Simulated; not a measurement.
# BPd2: one candidate of a structure search

Where does this trial cell of BPd2 go when cell and atoms are let free?

Computed with an electronic-structure code (DFT PBE, scalar-relativistic, plane waves, PAW, unless a step's input says otherwise).

1 further run of the same task is left out (it didn't finish).

### Step 1. Starting point

The structure is tetragonal, space group P4/mmm (No. 123). Conventional cell: a = 2.584 Å, b = 2.584 Å, c = 4.923 Å, α = 90.00°, β = 90.00°, γ = 90.00°. Around B (site symmetry 4/mmm) lie 8 Pd at 2.26 Å. Around Pd (site symmetry 4mm) lie 6 Pd at 2.25 to 2.67 Å and 4 B at 2.26 Å.

As a file:

```xyz
3
Lattice="2.5837 0.0000 0.0000 0.0000 2.5837 0.0000 0.0000 0.0000 4.9226" Properties=species:S:1:pos:R:3 pbc="T T T"
B     0.0000    0.0000    0.0000
Pd    1.2919    1.2919    3.5866
Pd    1.2919    1.2919    1.3360
```

Recipe of the guess: species swapped into a database cell of FeSi2 (P4/mmm, No. 123), with B on the Fe sites and Pd on the Si sites. The dimensions are guesses.

### Step 2. Probe: one point on a coarse mesh

The input, input.yaml:

```yaml
crystal:
  lattice:
    - [2.58373268, 0.0, 0.0]
    - [0.0, 2.58373268, 0.0]
    - [0.0, 0.0, 4.92258088]
  atoms:
    - { symbol: B, position: [0.0, 0.0, 0.0] }
    - { symbol: Pd, position: [0.5, 0.5, 0.72860175] }
    - { symbol: Pd, position: [0.5, 0.5, 0.27139825] }
basis:
  ecutwfc: 420
kpoints:
  mp_grid: { grid: [6, 6, 4] }
hamiltonian:
  xc: pbe
scf:
  occupations: { method: gaussian, width: 0.1 }
  lower_state_search: "off"
output:
  forces: true
  stress: true
  eigenvalues: true
```

Run with:

```console
$ dft run input.yaml --threads 1 --pin off --max-ram 2560MiB --backend cpu --events-out ev --progress --plain --runs-dir out
```

What it wrote, shortened:

```text
Warning: RAYON_NUM_THREADS=1 ignored (pool sized by the plan → 1); use --threads N
[...]
Pseudopotentials: kind: paw
Pseudopotential: B, paw, valence charge 3, recommended cutoff 420 eV (normal), B.paw
Pseudopotential: Pd, paw, valence charge 18, recommended cutoff 420 eV (normal), Pd.paw
Functional definition: PBE
[...]
Crystal: 3 atoms, lattice volume = 32.862 Å³
Basis set: ecut = 420 eV, 661 PW (Γ), exchange–correlation on 36×36×72 points (8 copies of the dense FFT grid, shifted against one another)
Bands: 24, of which v1, the nominal top of the filled ones, is band 20 counted from 1 (19 counted from 0)
Symmetry: 16 space group operations
Space group: P4/mmm (ITA 123), of the structure as read, at distance tolerance 3.2e-5 Å
[...]
SCF iter   6: F=-14100.158042 eV  HF=-14100.158042 eV  |F-HF|=2.82e-8  |Δ(HF+E_count)|=   4.17e-8  Δρ=1.40e-5  dr2=7.86e-8  ethr=2.56e-10  ⟨swp⟩=6.1  Hψ=2876  notcnv=0
[...]
SCF converged after 6 iterations
Free energy (F): -14100.158042 eV
[...]
E sigma→0 (E₀):  -14100.154532 eV
Entropy (-TS):   -0.007019 eV (-2.340 meV/atom)
Fermi energy:    21.637059 eV
[...]
--- Forces (eV/Å), atoms counted from 1 ---
  atom   1  B     -0.00000000     0.00000000     0.00000000
  atom   2  Pd     0.00000000     0.00000000     4.90813510
  atom   3  Pd     0.00000000     0.00000000    -4.90813510
[...]
--- Stress (GPa, compression-positive) ---
       33.512226       0.000000       0.000000
        0.000000      33.512226       0.000000
        0.000000       0.000000      67.790363
  P = ⅓ Tr σ = 44.9383 GPa (449.383 kbar)
--- Band table (eV; the first three rows and the last of 30) ---
[... band rows left out ...]
[...]
```

It took 0.97 s on 1 thread of Intel Xeon Platinum 8375C at 2.90GHz (Ice Lake), shared host; peak memory 0.38 GiB.

The probe gives pressure 44.9 GPa, largest force 4.91 eV/Å, gap on this mesh none (metal). A guess like this is first relaxed loosely on the coarse mesh.

[end of part 1 of 3]
